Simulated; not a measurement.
# NaLiICl: a line through an energy map

Aim: follow the energy of NaLiICl (P4/mmm, No. 123; 4 atoms in the cell) along one coordinate, amplitude of mode 5 (50 cm⁻¹), with the other held at amplitude of mode 1 (195i cm⁻¹) = −0.42 Å.

Computed with an electronic-structure code (DFT PBEsol, scalar-relativistic, plane waves, PAW, unless a step's input says otherwise).

6 further runs of the same task are left out: 6 set aside as unsound or not needed.

## 1. The structure to begin with

Symmetry: P4/mmm, No. 123, tetragonal system. Conventional cell: a = 4.030 Å, b = 4.030 Å, c = 6.075 Å, α = 90.00°, β = 90.00°, γ = 90.00°. Na (site symmetry 4/mmm) has 4 Cl at 2.85 Å and 2 I at 3.04 Å as nearest neighbours. Li (site symmetry 4/mmm) is surrounded by 4 I at 2.85 Å and 2 Cl at 3.04 Å. I (site symmetry 4/mmm) is surrounded by 4 Li at 2.85 Å and 2 Na at 3.04 Å. Around Cl (site symmetry 4/mmm) lie 4 Na at 2.85 Å and 2 Li at 3.04 Å.

Coordinates:

```
CELL_PARAMETERS angstrom
4.03046 0.00000 0.00000
0.00000 4.03046 0.00000
0.00000 0.00000 6.07510
ATOMIC_POSITIONS crystal
Na 0.50000 0.50000 0.50000
Li 0.00000 0.00000 0.00000
I 0.50000 0.50000 0.00000
Cl 0.00000 0.00000 0.50000
```

It goes back to an entry of the Materials Project, which need not be the stable form.

It is the result of an earlier relaxation at this level (volume 24.67 Å³/atom; gap on the mesh: 4.19 eV).

## 2. The scan

The energy is mapped over two normal modes frozen in (zone-centre modes of the cell shown).

The axes are (1) amplitude of mode 1 (195i cm⁻¹), largest displacement: 11 values from −0.70 Å; (2) amplitude of mode 5 (50 cm⁻¹), largest displacement: 11 values from −0.480 Å.

Nothing else is relaxed (the cell and all other modes fixed). Energies count from the relaxed high-symmetry cell. Points are written as (first, second).

The modes come from a phonon run on the reference cell, made beforehand.

Displacement patterns for an amplitude of 1 (Å):

```tsv
atom	x1	y1	z1	x2	y2	z2
Na1	0.000	0.000	0.016	1.000	0.000	0.000
Li2	0.000	0.000	1.000	-0.209	0.000	0.000
I3	0.000	0.000	-0.006	-0.361	0.000	0.000
Cl4	0.000	0.000	-0.185	0.685	0.000	0.000
```

## 3. Point (−0.42 Å, −0.480 Å)

Input file input.yaml:

```yaml
crystal:
  lattice:
    - [4.0304575563, 0.0, 0.0]
    - [0.0, 4.0304575563, 0.0]
    - [0.0, 0.0, 6.0750998559]
  atoms:
    - { symbol: Na, position: [0.3809068218, 0.5, 0.498886155] }
    - { symbol: Li, position: [0.024864289, 0.0, -0.0691346661] }
    - { symbol: I, position: [0.5429971615, 0.5, 0.000413679] }
    - { symbol: Cl, position: [-0.0815561486, 0.0, 0.5127758506] }
basis:
  ecutwfc: 520.0
kpoints:
  mp_grid: { grid: [6, 6, 4] }
hamiltonian:
  xc: pbesol
scf:
  occupations: { method: gaussian, width: 0.05 }
output:
  forces: true
  stress: true
  eigenvalues: true
```

Launch:

```sh
dft run input.yaml --threads 1 --pin off --max-ram 2048MiB --backend cpu --events-out ev --progress --plain --runs-dir out
```

Standard output (excerpt; [...] marks lines left out):

```text
Warning: RAYON_NUM_THREADS=1 ignored (pool sized by the plan → 1); use --threads N
[...]
Pseudopotentials: kind: paw
Pseudopotential: Na, paw, valence charge 9, recommended cutoff 420 eV (normal), Na.paw
Pseudopotential: Li, paw, valence charge 3, recommended cutoff 420 eV (normal), Li.paw
Pseudopotential: I, paw, valence charge 17, recommended cutoff 420 eV (normal), I.paw
Pseudopotential: Cl, paw, valence charge 7, recommended cutoff 420 eV (normal), Cl.paw
Functional definition: PBEsol
[...]
Crystal: 4 atoms, lattice volume = 98.687 Å³
Basis set: ecut = 520 eV, 2695 PW (Γ), exchange–correlation on 60×60×96 points (8 copies of the dense FFT grid, shifted against one another)
Bands: 22, of which v1, the nominal top of the filled ones, is band 18 counted from 1 (17 counted from 0)
Symmetry: 2 space group operations
Space group: Pm (ITA 6), of the structure as read, at distance tolerance 4.6e-5 Å
k-points: 56 of 144 (time reversal used)
[...]
SCF iter   1: F=—  HF=-10177.828437 eV  |F-HF|=—  |Δ(HF+E_count)|=         —  Δρ=2.91e-3  dr2=8.87e-3  ethr=1.77e-3  ⟨swp⟩=6.9  Hψ=6180  notcnv=0
[...]
SCF iter   6: F=-10177.823899 eV  HF=-10177.823899 eV  |F-HF|=2.36e-8  |Δ(HF+E_count)|=   9.00e-7  Δρ=5.11e-6  dr2=2.32e-8  ethr=2.78e-10  ⟨swp⟩=7.3  Hψ=6239  notcnv=0
[...]
SCF converged after 6 iterations
Free energy (F): -10177.823899 eV
[...]
E sigma→0 (E₀):  -10177.823899 eV
Fermi energy:    5.177242 eV
[...]
--- Forces (eV/Å), atoms counted from 1 ---
  atom   1  Na     0.14487971     0.00000000    -0.06543855
  atom   2  Li    -0.04193351     0.00000000    -0.20532909
  atom   3  I     -0.22033867     0.00000000     0.03848721
  atom   4  Cl     0.11738732     0.00000000     0.23234082
[...]
--- Stress (GPa, compression-positive) ---
       -0.290839       0.000000      -0.758460
        0.000000       0.368219       0.000000
       -0.758461       0.000000       0.250603
  P = ⅓ Tr σ = 0.1093 GPa (1.093 kbar)
--- Band table (eV; the first three rows and the last of 56) ---
  k-point 0: bands = ["-46.6734", "-41.2488", "-40.2092", "-40.2055", "-40.1936", "-40.1898", "-40.1880", "-18.7834", "-18.7460", "-18.7452", "-10.2833", "-8.2786", "0.2996", "1.6758", "1.7319", "2.6962", "2.7985", "2.8697", "7.1504", "8.4565", "9.3085", "11.5430"]
[...]
```

It took 15 s on 1 thread of Intel Xeon Platinum 8375C at 2.90GHz (Ice Lake), shared host; peak memory 0.48 GiB.

Energy on the map's scale: −8 meV.

## 4. The run at (−0.42 Å, −0.384 Å)

Input file input.yaml:

```yaml
crystal:
  lattice:
    - [4.0304575563, 0.0, 0.0]
    - [0.0, 4.0304575563, 0.0]
    - [0.0, 0.0, 6.0750998559]
  atoms:
    - { symbol: Na, position: [0.4047254574, 0.5, 0.498886155] }
    - { symbol: Li, position: [0.0198914312, 0.0, -0.0691346661] }
    - { symbol: I, position: [0.5343977292, 0.5, 0.000413679] }
    - { symbol: Cl, position: [-0.0652449188, 0.0, 0.5127758506] }
basis:
  ecutwfc: 520.0
kpoints:
  mp_grid: { grid: [6, 6, 4] }
hamiltonian:
  xc: pbesol
scf:
  occupations: { method: gaussian, width: 0.05 }
output:
  forces: true
  stress: true
  eigenvalues: true
```

Launch:

```sh
dft run input.yaml --threads 1 --pin off --max-ram 2048MiB --backend cpu --events-out ev --progress --plain --runs-dir out
```

Standard output (excerpt; [...] marks lines left out):

```text
[...]
SCF converged after 7 iterations
Free energy (F): -10177.850517 eV
[...]
E sigma→0 (E₀):  -10177.850517 eV
Fermi energy:    5.175685 eV
[...]
--- Forces (eV/Å), atoms counted from 1 ---
  atom   1  Na     0.10766855     0.00000000    -0.05161208
  atom   2  Li    -0.03456735     0.00000000    -0.21118381
  atom   3  I     -0.16914623     0.00000000     0.02994700
  atom   4  Cl     0.09602773     0.00000000     0.23277486
[...]
--- Stress (GPa, compression-positive) ---
       -0.198561       0.000000      -0.620231
        0.000000       0.214016       0.000000
       -0.620231       0.000000       0.321446
  P = ⅓ Tr σ = 0.1123 GPa (1.123 kbar)
--- Band table (eV; the first three rows and the last of 56) ---
  k-point 0: bands = ["-46.6674", "-41.2364", "-40.2208", "-40.2168", "-40.2063", "-40.2040", "-40.2021", "-18.7781", "-18.7396", "-18.7393", "-10.2898", "-8.2959", "0.2973", "1.6755", "1.7129", "2.6724", "2.7948", "2.8539", "7.1712", "8.4429", "9.2657", "11.6712"]
[...]
```

Wall time 15 s (1 thread of Intel Xeon Platinum 8375C at 2.90GHz (Ice Lake), shared host); peak memory 0.48 GiB.

On the map this point reads −34 meV.

## 5. A run with other settings

input.yaml: that of step 4 with these lines changed.

```diff
@@ -11,3 +11,3 @@
 basis:
-  ecutwfc: 520.0
+  ecutwfc: "120 eV"
 kpoints:
@@ -18,5 +18,6 @@
   occupations: { method: gaussian, width: 0.05 }
+  max_iter: 60
 output:
   forces: true
+  eigenvalues: true
   stress: true
-  eigenvalues: true
```

Launch:

```sh
dft run input.yaml --threads 1 --pin off --max-ram 2048MiB --backend cpu --events-out ev --progress --plain --runs-dir out
```

Standard output:

```text
Warning: basis.ecutwfc = 120 eV is below the records' recommended 420 eV, and the density's cutoff is lower with it unless basis.ecutrho_ratio is high enough to keep the records' density cutoff: compare with a run at a higher cutoff
Warning: RAYON_NUM_THREADS=1 ignored (pool sized by the plan → 1); use --threads N
Engine: dft, x86_64-unknown-linux-gnu
[... 6 set-up lines as earlier in the session ...]
  exchange = pbesol_x
  correlation = pbesol_c
Crystal: 4 atoms, lattice volume = 98.687 Å³
Basis set: ecut = 120 eV, 287 PW (Γ), exchange–correlation on 30×30×48 points (8 copies of the dense FFT grid, shifted against one another)
Bands: 22, of which v1, the nominal top of the filled ones, is band 18 counted from 1 (17 counted from 0)
[... 2 set-up lines as earlier in the session ...]
k-points: 56 of 144 (time reversal used)
Non-local potential: Na, projectors of the file, l = 0: 3, l = 1: 2, l = 2: 1
Non-local potential: Li, projectors of the file, l = 0: 3, l = 1: 2, l = 2: 1
Non-local potential: I, projectors of the file, l = 0: 2, l = 1: 2, l = 2: 2, l = 3: 2
Non-local potential: Cl, projectors of the file, l = 0: 2, l = 1: 2, l = 2: 2
PAW form: soft (Blöchl's): semilocal exchange-correlation on the pseudo side does not see the compensation charge
PAW frozen core: Na, regenerated for the run's functional, and the local potential with it (the file was generated under x = pbe(κ = 0.804, μ = 0.2195149727645171), c = pbe(β = 0.06672455060314922))
PAW frozen core: I, regenerated for the run's functional, and the local potential with it (the file was generated under x = pbe(κ = 0.804, μ = 0.2195149727645171), c = pbe(β = 0.06672455060314922))
PAW frozen core: Cl, regenerated for the run's functional, and the local potential with it (the file was generated under x = pbe(κ = 0.804, μ = 0.2195149727645171), c = pbe(β = 0.06672455060314922))
PAW one-centre angular grid: Na, 110 points (default); XC on 64 Gauss nodes
PAW one-centre angular grid: Li, 110 points (default); XC on 64 Gauss nodes
PAW one-centre angular grid: I, 590 points (default); XC on 64 Gauss nodes
PAW one-centre angular grid: Cl, 110 points (default); XC on 64 Gauss nodes
Initial density: superposition of atomic densities (neutral atoms: chi_scale 0, normalization atom), corrected by the library's trained network
Initial wavefunctions: pseudopotential atomic-orbital guess
Functional: x = pbesol(κ = 0.804, μ = 0.12345679012345678), c = pbesol(β = 0.046)
SCF iter   1: F=—  HF=-9928.525467 eV  |F-HF|=—  |Δ(HF+E_count)|=         —  Δρ=4.05e-1  dr2=8.73e1  ethr=1.77e-3  ⟨swp⟩=5.2  Hψ=5063  notcnv=0
preconditioner: auto → Resta (q_TF=auto, 2.306 Å⁻¹)  ε∞=2.5  [insulator: Δε(μ)=3.609 eV  Ē_g=14.126 eV  σ=0.050 eV  W_gap=1.00  n_scr=20 (ndim 8)  ℏωp=17.5 eV  f_vac=0.101  D(μ)=0.00/eV (n_scr^D=0)  ε∞_Penn≈2.5  vacuum switching on, ρ_ref=1.4e-2 e/Å³]
SCF iter   2: F=—  HF=-9868.240295 eV  |F-HF|=—  |Δ(HF+E_count)|=    6.03e1  Δρ=1.67e-1  dr2=1.09e1  ethr=1.77e-3  ⟨swp⟩=4.0  Hψ=4420  notcnv=0
SCF iter   3: F=—  HF=-9860.493775 eV  |F-HF|=—  |Δ(HF+E_count)|=    7.75e0  Δρ=2.97e-2  dr2=6.47e-1  ethr=1.77e-3  ⟨swp⟩=3.6  Hψ=3495  notcnv=0
SCF iter   4: F=—  HF=-9860.285167 eV  |F-HF|=—  |Δ(HF+E_count)|=   2.09e-1  Δρ=2.41e-3  dr2=3.99e-3  ethr=1.77e-3  ⟨swp⟩=2.2  Hψ=1982  notcnv=0
SCF iter   5: F=—  HF=-9860.283744 eV  |F-HF|=—  |Δ(HF+E_count)|=   1.42e-3  Δρ=5.39e-4  dr2=2.38e-4  ethr=1.11e-5  ⟨swp⟩=2.0  Hψ=2693  notcnv=0
SCF iter   6: F=—  HF=-9860.283927 eV  |F-HF|=—  |Δ(HF+E_count)|=   1.83e-4  Δρ=1.08e-4  dr2=1.63e-5  ethr=6.60e-7  ⟨swp⟩=2.0  Hψ=2216  notcnv=0
SCF iter   7: F=—  HF=-9860.285172 eV  |F-HF|=—  |Δ(HF+E_count)|=   1.24e-3  Δρ=5.36e-5  dr2=2.63e-6  ethr=4.54e-8  ⟨swp⟩=2.0  Hψ=2240  notcnv=0
SCF iter   8: F=—  HF=-9860.285173 eV  |F-HF|=—  |Δ(HF+E_count)|=   1.78e-6  Δρ=1.30e-5  dr2=2.27e-7  ethr=7.31e-9  ⟨swp⟩=2.0  Hψ=1377  notcnv=0
SCF iter   9: F=-9860.285174 eV  HF=-9860.285174 eV  |F-HF|=5.13e-10  |Δ(HF+E_count)|=   1.49e-7  Δρ=1.89e-6  dr2=5.04e-9  ethr=2.78e-10  ⟨swp⟩=5.4  Hψ=4921  notcnv=0
Error: refused after 9 iterations: one_centre_occupation = 2.09e0 (threshold 2.00e0); read on the Na atom at site 0 (counted from 0), in its partial waves of l = 1. The loop had accepted its state. The figure is how many electrons the atom's PAW partial-wave expansion lays in one spin orbital inside its sphere. Of a state that the partial waves describe, at an atom whose sphere does not reach far into another's, it is at most what a level can hold: about one, and more with the corrected tetrahedra; the threshold leaves room over one. Most likely the run has filled a ghost state, a level that the dataset's projectors bind and the atom lacks (a dataset that is sound under one functional can have one under another), or spheres, of atoms or of an atom and its images, overlap so deeply that the expansion counts electrons twice. The SCF's residuals do not see that, and the energy, the forces and the levels can be wrong by many eV: no result is given. To try: another dataset for the element (`hamiltonian.pseudopotentials`: `source: dft` if the run read another table, another `kind`, or another file under `paw`); where atoms stand so close that spheres overlap deeply, one of a smaller sphere or a norm-conserving one, and a check of the cell and the positions; where they do not, in a run that starts from atoms and not from what this one saved, a damped mixing, which may end on a state that leaves the ghost empty: `scf.mixing.preconditioner: none` with `scf.mixing.beta` at its default or smaller; at another step of the mixing, smaller or larger, or under a restart policy an SCF can converge to a state of higher free energy: the input reference at `scf.mixing.restart` says how to compare two converged runs, both of this deck on this dataset (the refused run is not one); this check reads filled levels alone, so hold a damped run's empty levels and gap against another dataset's. If no spheres overlap deeply and the dataset is of this program's library, report it, with the deck
```

It took 2.5 s on 1 thread of Intel Xeon Platinum 8375C at 2.90GHz (Ice Lake), shared host; peak memory 0.34 GiB.

## 6. Reading the log

The SCF settled after 9 cycles, but the program rejected the state: the PAW expansion on Na puts 2.09 electrons into one spin orbital, where Pauli's rule allows one and the program refuses over 2. Such a state lies outside what the potentials can describe, so there is no result.

In the input, basis.ecutwfc is 120 eV. The basis cutoff is far too low: the plane waves can't represent the orbitals near the cores. The potentials' recommended cutoff is 420 eV.

Remedy: set basis.ecutwfc to 520.0.

## 7. Point (−0.42 Å, −0.288 Å)

Input file input.yaml:

```yaml
crystal:
  lattice:
    - [4.0304575563, 0.0, 0.0]
    - [0.0, 4.0304575563, 0.0]
    - [0.0, 0.0, 6.0750998559]
  atoms:
    - { symbol: Na, position: [0.4285440931, 0.5, 0.498886155] }
    - { symbol: Li, position: [0.0149185734, 0.0, -0.0691346661] }
    - { symbol: I, position: [0.5257982969, 0.5, 0.000413679] }
    - { symbol: Cl, position: [-0.0489336891, 0.0, 0.5127758506] }
basis:
  ecutwfc: 520.0
kpoints:
  mp_grid: { grid: [6, 6, 4] }
hamiltonian:
  xc: pbesol
scf:
  occupations: { method: gaussian, width: 0.05 }
output:
  forces: true
  stress: true
  eigenvalues: true
```

Launch:

```sh
dft run input.yaml --threads 1 --pin off --max-ram 2048MiB --backend cpu --events-out ev --progress --plain --runs-dir out
```

Standard output (excerpt; [...] marks lines left out):

```text
Warning: RAYON_NUM_THREADS=1 ignored (pool sized by the plan → 1); use --threads N
[...]
[... 6 set-up lines as earlier in the session ...]
[...]
Crystal: 4 atoms, lattice volume = 98.687 Å³
Basis set: ecut = 520 eV, 2695 PW (Γ), exchange–correlation on 60×60×96 points (8 copies of the dense FFT grid, shifted against one another)
Bands: 22, of which v1, the nominal top of the filled ones, is band 18 counted from 1 (17 counted from 0)
[... 2 set-up lines as earlier in the session ...]
k-points: 56 of 144 (time reversal used)
[...]
SCF iter   1: F=—  HF=-10177.875333 eV  |F-HF|=—  |Δ(HF+E_count)|=         —  Δρ=2.94e-3  dr2=9.26e-3  ethr=1.77e-3  ⟨swp⟩=7.0  Hψ=6204  notcnv=0
[...]
SCF iter   6: F=-10177.870474 eV  HF=-10177.870474 eV  |F-HF|=2.63e-8  |Δ(HF+E_count)|=   8.51e-7  Δρ=4.75e-6  dr2=1.78e-8  ethr=2.78e-10  ⟨swp⟩=7.5  Hψ=5876  notcnv=0
[...]
SCF converged after 6 iterations
Free energy (F): -10177.870474 eV
[...]
E sigma→0 (E₀):  -10177.870474 eV
Fermi energy:    5.173898 eV
[...]
--- Forces (eV/Å), atoms counted from 1 ---
  atom   1  Na     0.07530372     0.00000000    -0.04023386
  atom   2  Li    -0.02645848     0.00000000    -0.21558913
  atom   3  I     -0.12192910     0.00000000     0.02325232
  atom   4  Cl     0.07308494     0.00000000     0.23263826
[...]
--- Stress (GPa, compression-positive) ---
       -0.133272       0.000000      -0.473038
        0.000000       0.094258       0.000000
       -0.473038       0.000000       0.399750
  P = ⅓ Tr σ = 0.1202 GPa (1.202 kbar)
--- Band table (eV; the first three rows and the last of 56) ---
[... band rows left out ...]
[...]
```

It took 13 s on 1 thread of Intel Xeon Platinum 8375C at 2.90GHz (Ice Lake), shared host; peak memory 0.48 GiB.

Energy on the map's scale: −54 meV.

## 8. Point (−0.42 Å, −0.192 Å)

Input file input.yaml:

```yaml
crystal:
  lattice:
    - [4.0304575563, 0.0, 0.0]
    - [0.0, 4.0304575563, 0.0]
    - [0.0, 0.0, 6.0750998559]
  atoms:
    - { symbol: Na, position: [0.4523627287, 0.5, 0.498886155] }
    - { symbol: Li, position: [0.0099457156, 0.0, -0.0691346661] }
    - { symbol: I, position: [0.5171988646, 0.5, 0.000413679] }
    - { symbol: Cl, position: [-0.0326224594, 0.0, 0.5127758506] }
basis:
  ecutwfc: 520.0
kpoints:
  mp_grid: { grid: [6, 6, 4] }
hamiltonian:
  xc: pbesol
scf:
  occupations: { method: gaussian, width: 0.05 }
output:
  forces: true
  stress: true
  eigenvalues: true
```

Launch:

```sh
dft run input.yaml --threads 1 --pin off --max-ram 2048MiB --backend cpu --events-out ev --progress --plain --runs-dir out
```

Standard output (excerpt; [...] marks lines left out):

```text
Warning: RAYON_NUM_THREADS=1 ignored (pool sized by the plan → 1); use --threads N
[...]
[... 6 set-up lines as earlier in the session ...]
[...]
Crystal: 4 atoms, lattice volume = 98.687 Å³
Basis set: ecut = 520 eV, 2695 PW (Γ), exchange–correlation on 60×60×96 points (8 copies of the dense FFT grid, shifted against one another)
Bands: 22, of which v1, the nominal top of the filled ones, is band 18 counted from 1 (17 counted from 0)
[... 2 set-up lines as earlier in the session ...]
k-points: 56 of 144 (time reversal used)
[...]
SCF iter   1: F=—  HF=-10177.889228 eV  |F-HF|=—  |Δ(HF+E_count)|=         —  Δρ=2.95e-3  dr2=9.39e-3  ethr=1.77e-3  ⟨swp⟩=7.0  Hψ=6236  notcnv=0
[...]
SCF iter   6: F=-10177.884265 eV  HF=-10177.884264 eV  |F-HF|=4.06e-8  |Δ(HF+E_count)|=   1.59e-6  Δρ=6.31e-6  dr2=5.60e-8  ethr=2.78e-10  ⟨swp⟩=5.5  Hψ=5955  notcnv=0
[...]
SCF converged after 6 iterations
Free energy (F): -10177.884265 eV
[...]
E sigma→0 (E₀):  -10177.884265 eV
Fermi energy:    5.172937 eV
[...]
--- Forces (eV/Å), atoms counted from 1 ---
  atom   1  Na     0.04735807     0.00000000    -0.03172385
  atom   2  Li    -0.01786996     0.00000000    -0.21867831
  atom   3  I     -0.07865568     0.00000000     0.01830131
  atom   4  Cl     0.04916369     0.00000000     0.23224711
[...]
--- Stress (GPa, compression-positive) ---
       -0.090569       0.000000      -0.319114
        0.000000       0.008979       0.000000
       -0.319114       0.000000       0.469419
  P = ⅓ Tr σ = 0.1293 GPa (1.293 kbar)
--- Band table (eV; the first three rows and the last of 56) ---
[... band rows left out ...]
[...]
```

Run time: 18 s. Hardware: 1 thread of Intel Xeon Platinum 8375C at 2.90GHz (Ice Lake), shared host; peak memory 0.47 GiB.

On the map this point reads −68 meV.

## 9. The run at (−0.42 Å, −0.096 Å)

Input file input.yaml:

```yaml
crystal:
  lattice:
    - [4.0304575563, 0.0, 0.0]
    - [0.0, 4.0304575563, 0.0]
    - [0.0, 0.0, 6.0750998559]
  atoms:
    - { symbol: Na, position: [0.4761813644, 0.5, 0.498886155] }
    - { symbol: Li, position: [0.0049728578, 0.0, -0.0691346661] }
    - { symbol: I, position: [0.5085994323, 0.5, 0.000413679] }
    - { symbol: Cl, position: [-0.0163112297, 0.0, 0.5127758506] }
basis:
  ecutwfc: 520.0
kpoints:
  mp_grid: { grid: [6, 6, 4] }
hamiltonian:
  xc: pbesol
scf:
  occupations: { method: gaussian, width: 0.05 }
output:
  forces: true
  stress: true
  eigenvalues: true
```

Launch:

```sh
dft run input.yaml --threads 1 --pin off --max-ram 2048MiB --backend cpu --events-out ev --progress --plain --runs-dir out
```

Standard output (excerpt; [...] marks lines left out):

```text
[...]
SCF converged after 6 iterations
Free energy (F): -10177.892333 eV
[...]
E sigma→0 (E₀):  -10177.892333 eV
Fermi energy:    5.173315 eV
[...]
--- Forces (eV/Å), atoms counted from 1 ---
  atom   1  Na     0.02277458     0.00000000    -0.02650077
  atom   2  Li    -0.00900110     0.00000000    -0.22048143
  atom   3  I     -0.03848088     0.00000000     0.01521097
  atom   4  Cl     0.02470007     0.00000000     0.23191444
[...]
--- Stress (GPa, compression-positive) ---
       -0.066801       0.000000      -0.160679
        0.000000      -0.042165       0.000000
       -0.160679       0.000000       0.516961
  P = ⅓ Tr σ = 0.1360 GPa (1.360 kbar)
--- Band table (eV; the first three rows and the last of 56) ---
  k-point 0: bands = ["-46.6591", "-41.2154", "-40.2409", "-40.2366", "-40.2302", "-40.2272", "-40.2270", "-18.7718", "-18.7308", "-18.7308", "-10.3004", "-8.3265", "0.2938", "1.6753", "1.6778", "2.6055", "2.8215", "2.8261", "7.2050", "8.4146", "9.1937", "12.0229"]
[...]
```

It took 13 s on 1 thread of Intel Xeon Platinum 8375C at 2.90GHz (Ice Lake), shared host; peak memory 0.47 GiB.

Energy on the map's scale: −76 meV.

[end of part 1 of 2]
